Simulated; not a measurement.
# CH3BrOSn: one molecule under many settings, part 2 of 2

Gaussian basis; the settings change from run to run.

**7. BHLYP/def2-mTZVP**

Options: D3(BJ) dispersion.

The input, in.yaml:

```yaml
crystal:
  periodic: [false, false, false]
  atoms:
    - {symbol: C, position_ang: [-0.541409, 0.467991, 0.538185]}
    - {symbol: O, position_ang: [0.641507, 0.841948, -0.120220]}
    - {symbol: Sn, position_ang: [1.866446, -0.129282, -1.298474]}
    - {symbol: Br, position_ang: [0.693006, -2.388154, -1.337714]}
    - {symbol: H, position_ang: [-1.362831, 1.114155, 0.210741]}
    - {symbol: H, position_ang: [-0.819115, -0.573486, 0.343551]}
    - {symbol: H, position_ang: [-0.416404, 0.598729, 1.618331]}
basis:
  gaussian: {orbitals: def2-mTZVP}
hamiltonian: {xc: {name: BHLYP}, dispersion: d3bj}
```

On the command line:

```console
> dft run in.yaml --threads 4 --pin off --events-out ev --progress --plain --max-ram 10444MiB
```

Output:

```text
Functional definition: BHLYP
  name "BHLYP"
  cite "Becke, J. Chem. Phys. 98, 1372 (1993) doi:10.1063/1.464304"
  cite "Becke, Phys. Rev. A 38, 3098 (1988) doi:10.1103/PhysRevA.38.3098"
  cite "Lee, Yang & Parr, Phys. Rev. B 37, 785 (1988) doi:10.1103/PhysRevB.37.785"
  parameter a = 0.5
  exchange = (1 - a)*b88_x + a*exact_x
  correlation = lyp_c
1247 factors; integrals over basis functions are off by at most 1.1e-3 eV
mean field evaluation 1: about -79004.3271 eV, gradient 5.2e1 eV
mean field evaluation 2: about -78985.4835 eV, gradient 1.1e2 eV
mean field evaluation 4: about -79009.8219 eV, gradient 5.4e0 eV
mean field evaluation 8: about -79009.9300 eV, gradient 1.8e-1 eV
mean field evaluation 16: about -79009.9302 eV, gradient 1.3e-4 eV
mean field -79009.93016558 eV, -2903.5613787309 hartree, gradient 3.7e-5 eV, S^2 0.000000; 0 other end points of the search recorded, 0 dependent functions left out
reference -79009.93034091 eV, -2903.5613851740 hartree; 37, 37 occupied and 87, 87 virtual orbitals, 1247 factors
Total energy: -79010.21632124 eV, -2903.5718947573 hartree
```

Run time: 0.8 s. Hardware: 4 threads of AMD EPYC 9R45, shared host.

**8. B2GP-PLYP/ANO-RCC-VTZP**

Options: charge +1, multiplicity 2, atoms shaken by 0.08 Å, finite nuclei.

The input, in.yaml:

```yaml
crystal:
  periodic: [false, false, false]
  atoms:
    - {symbol: C, position_ang: [-0.393632, 0.401546, 0.562306]}
    - {symbol: O, position_ang: [0.459204, 0.704972, -0.101812]}
    - {symbol: Sn, position_ang: [1.836648, -0.196368, -1.231352]}
    - {symbol: Br, position_ang: [0.761823, -2.486318, -1.290407]}
    - {symbol: H, position_ang: [-1.178809, 1.128276, 0.126808]}
    - {symbol: H, position_ang: [-0.871955, -0.449591, 0.435965]}
    - {symbol: H, position_ang: [-0.465899, 0.575336, 1.736071]}
basis:
  gaussian: {orbitals: ANO-RCC-VTZP, nuclear_model: gaussian}
total_charge: 1
magnetization: {spin_polarized: true, initial_magnetization: 1}
hamiltonian: {xc: {name: B2GP-PLYP}}
output: {forces: true}
```

Launched as before.

Output, shortened:

```text
Functional definition: B2GP-PLYP
  name "B2GP-PLYP"
  cite "Karton, Tarnopolsky, Lamère, Schatz & Martin, J. Phys. Chem. A 112, 12868 (2008) doi:10.1021/jp801805p"
  cite "Becke, Phys. Rev. A 38, 3098 (1988) doi:10.1103/PhysRevA.38.3098"
  cite "Lee, Yang & Parr, Phys. Rev. B 37, 785 (1988) doi:10.1103/PhysRevB.37.785"
[...]
1447 factors; integrals over basis functions are off by at most 9.8e-4 eV
[...]
mean field -242060.67171601 eV, -8895.5656109472 hartree, gradient 2.5e-6 eV, S^2 0.767726; 4 other end points of the search recorded, 0 dependent functions left out
29 core orbitals not correlated: weight in the atoms' cores, before any rotation towards them, 1.000 or more for the frozen orbitals, at most 0.000 for the correlated occupied ones
reference -242060.67185947 eV, -8895.5656162191 hartree; 22, 21 occupied and 162, 163 virtual orbitals, 1447 factors
second order -33.94685425 eV of doubles, -0.00000000 eV of singles
[...]
Total energy: -242072.89272700 eV, -8896.0147248171 hartree
Relativity: scalar
Atom 0 at    -0.393632     0.401546     0.562306 Å, force   -11.559926    -1.181897    12.580583 eV/Å
Atom 1 at     0.459204     0.704972    -0.101812 Å, force    12.356545     5.597260    -8.113364 eV/Å
Atom 2 at     1.836648    -0.196368    -1.231352 Å, force     2.173516    -1.943433    -1.995841 eV/Å
Atom 3 at     0.761823    -2.486318    -1.290407 Å, force     0.198081     0.804643     0.124336 eV/Å
Atom 4 at    -1.178809     1.128276     0.126808 Å, force    -1.331174     0.627608     0.543765 eV/Å
Atom 5 at    -0.871955    -0.449591     0.435965 Å, force    -2.406404    -4.677129    -1.249510 eV/Å
Atom 6 at    -0.465899     0.575336     1.736071 Å, force     0.569362     0.772948    -1.889968 eV/Å
Dipole moment:    -0.399915     1.143992     0.542939 e Å
```

It took 30 s on 4 threads of AMD EPYC 9R45, shared host; peak memory 1.6 GiB.

Largest force 17.126 eV/Å, ⟨S²⟩ 0.768.

**9. B3LYP5/def2-TZVPP**

Set apart from the defaults: finite nuclei, high accuracy.

The input, in.yaml:

```yaml
crystal:
  periodic: [false, false, false]
  atoms:
    - {symbol: C, position_ang: [-0.541409, 0.467991, 0.538185]}
    - {symbol: O, position_ang: [0.641507, 0.841948, -0.120220]}
    - {symbol: Sn, position_ang: [1.866446, -0.129282, -1.298474]}
    - {symbol: Br, position_ang: [0.693006, -2.388154, -1.337714]}
    - {symbol: H, position_ang: [-1.362831, 1.114155, 0.210741]}
    - {symbol: H, position_ang: [-0.819115, -0.573486, 0.343551]}
    - {symbol: H, position_ang: [-0.416404, 0.598729, 1.618331]}
basis:
  gaussian: {orbitals: def2-TZVPP, nuclear_model: gaussian}
hamiltonian: {xc: {name: B3LYP5}}
accuracy: high
output: {forces: true}
```

The command is unchanged.

Output, shortened:

```text
Functional definition: B3LYP5
  name "B3LYP5"
  cite "Stephens, Devlin, Chabalowski & Frisch, J. Phys. Chem. 98, 11623 (1994) doi:10.1021/j100096a001"
  cite "Becke, Phys. Rev. A 38, 3098 (1988) doi:10.1103/PhysRevA.38.3098"
  cite "Lee, Yang & Parr, Phys. Rev. B 37, 785 (1988) doi:10.1103/PhysRevB.37.785"
  cite "Vosko, Wilk & Nusair, Can. J. Phys. 58, 1200 (1980) doi:10.1139/p80-159"
[...]
3533 factors; integrals over basis functions are off by at most 2.4e-8 eV
[...]
mean field -79009.05485807 eV, -2903.5292117732 hartree, gradient 5.6e-8 eV, S^2 0.000000; 0 other end points of the search recorded, 0 dependent functions left out
[...]
reference -79009.05489607 eV, -2903.5292131698 hartree; 37, 37 occupied and 165, 165 virtual orbitals, 3533 factors
Total energy: -79009.05489607 eV, -2903.5292131698 hartree
Atom 0 at    -0.541409     0.467991     0.538185 Å, force    -0.341969    -0.063902     0.205737 eV/Å
Atom 1 at     0.641507     0.841948    -0.120220 Å, force     0.052027     0.241253     0.053627 eV/Å
Atom 2 at     1.866446    -0.129282    -1.298474 Å, force     0.398078     0.084290    -0.236841 eV/Å
Atom 3 at     0.693006    -2.388154    -1.337714 Å, force    -0.111318    -0.306973    -0.037533 eV/Å
Atom 4 at    -1.362831     1.114155     0.210741 Å, force     0.020642    -0.024682     0.023641 eV/Å
Atom 5 at    -0.819115    -0.573486     0.343551 Å, force     0.001435     0.073070     0.025683 eV/Å
Atom 6 at    -0.416404     0.598729     1.618331 Å, force    -0.018895    -0.003056    -0.034315 eV/Å
Dipole moment:     0.237046     0.315416    -0.043447 e Å
```

It took 6 s on 4 threads of AMD EPYC 9R45, shared host; peak memory 1.2 GiB.

Largest force 0.471 eV/Å, dipole 1.91 D.

**10. PBE0/def2-TZVPD**

in.yaml: that of step 9 with these lines changed.

```diff
@@ -11,5 +11,4 @@
 basis:
-  gaussian: {orbitals: def2-TZVPP, nuclear_model: gaussian}
-hamiltonian: {xc: {name: B3LYP5}}
-accuracy: high
+  gaussian: {orbitals: def2-TZVPD}
+hamiltonian: {xc: {name: PBE0}}
 output: {forces: true}
```

Same command.

Output, shortened:

```text
Functional definition: PBE0
  name "PBE0"
  cite "Adamo & Barone, J. Chem. Phys. 110, 6158 (1999) doi:10.1063/1.478522"
  cite "Perdew, Burke & Ernzerhof, Phys. Rev. Lett. 77, 3865 (1996) doi:10.1103/PhysRevLett.77.3865"
  parent pbe
[...]
1471 factors; their error is unknown
[...]
mean field -79002.76128244 eV, -2903.2979271348 hartree, gradient 5.4e-5 eV, S^2 0.000000; 0 other end points of the search recorded, 0 dependent functions left out
[...]
reference -79002.76132610 eV, -2903.2979287391 hartree; 37, 37 occupied and 180, 180 virtual orbitals, 1471 factors
Total energy: -79002.76132610 eV, -2903.2979287391 hartree
Atom 0 at    -0.541409     0.467991     0.538185 Å, force    -0.023368     0.002731     0.015947 eV/Å
Atom 1 at     0.641507     0.841948    -0.120220 Å, force    -0.007483     0.026247     0.015023 eV/Å
Atom 2 at     1.866446    -0.129282    -1.298474 Å, force     0.025742    -0.015676    -0.023377 eV/Å
Atom 3 at     0.693006    -2.388154    -1.337714 Å, force     0.003303    -0.017138    -0.008352 eV/Å
Atom 4 at    -1.362831     1.114155     0.210741 Å, force     0.002283    -0.002011     0.002428 eV/Å
Atom 5 at    -0.819115    -0.573486     0.343551 Å, force     0.001292     0.005558     0.001056 eV/Å
Atom 6 at    -0.416404     0.598729     1.618331 Å, force    -0.001768     0.000289    -0.002726 eV/Å
Dipole moment:     0.241327     0.313613    -0.046988 e Å
```

It took 1.8 s on 4 threads of AMD EPYC 9R45, shared host; peak memory 0.71 GiB.

Largest force 0.038 eV/Å, dipole 1.91 D.

**11. All runs side by side**

```tsv
level	charge	multiplicity	geometry	functions	energy (eV)	time
B2GP-PLYP/def2-TZVPP	0	1	relaxed	202	-78990.097	15 s
revPBE0/def2-mTZVP	1	2	relaxed	124	-78999.363	6.5 s
SVWN5/def2-SVP	1	2	scaled	101	-78860.456	1.3 s
B3LYP5/def2-mTZVP	0	1	relaxed	124	-79008.982	1.1 s
wB97X/def2-TZVPP	0	1	relaxed	202	-79015.319	5.5 s
BHLYP/def2-mTZVP	0	1	relaxed	124	-79010.216	0.8 s
B2GP-PLYP/ANO-RCC-VTZP	1	2	shaken	213	-242072.893	30 s
B3LYP5/def2-TZVPP	0	1	relaxed	202	-79009.055	6 s
PBE0/def2-TZVPD	0	1	relaxed	217	-79002.761	1.8 s
```

**12. Outcome**

This closing draws on all 2 parts.

```
                                         quantity                         value
                                             runs                             9
                                         quickest       BHLYP/def2-mTZVP, 0.8 s
                                          slowest  B2GP-PLYP/ANO-RCC-VTZP, 30 s
spread of total energies, same state and geometry                       25.2 eV
                  dipole, same state and geometry                1.91 to 2.01 D
```

**Reading.** B2GP-PLYP/ANO-RCC-VTZP took 38 times as long as BHLYP/def2-mTZVP. The jobs differ in tasks and options as well as level. The totals spread over 25 eV; they can't be compared across methods or bases. At the PBE0-D4/def2-TZVP geometry and in the same state, the sound runs without point charges leave forces up to 0.80 eV/Å (B3LYP5/def2-mTZVP). At that geometry and state the dipole changes by 5 % between the lowest and highest value.
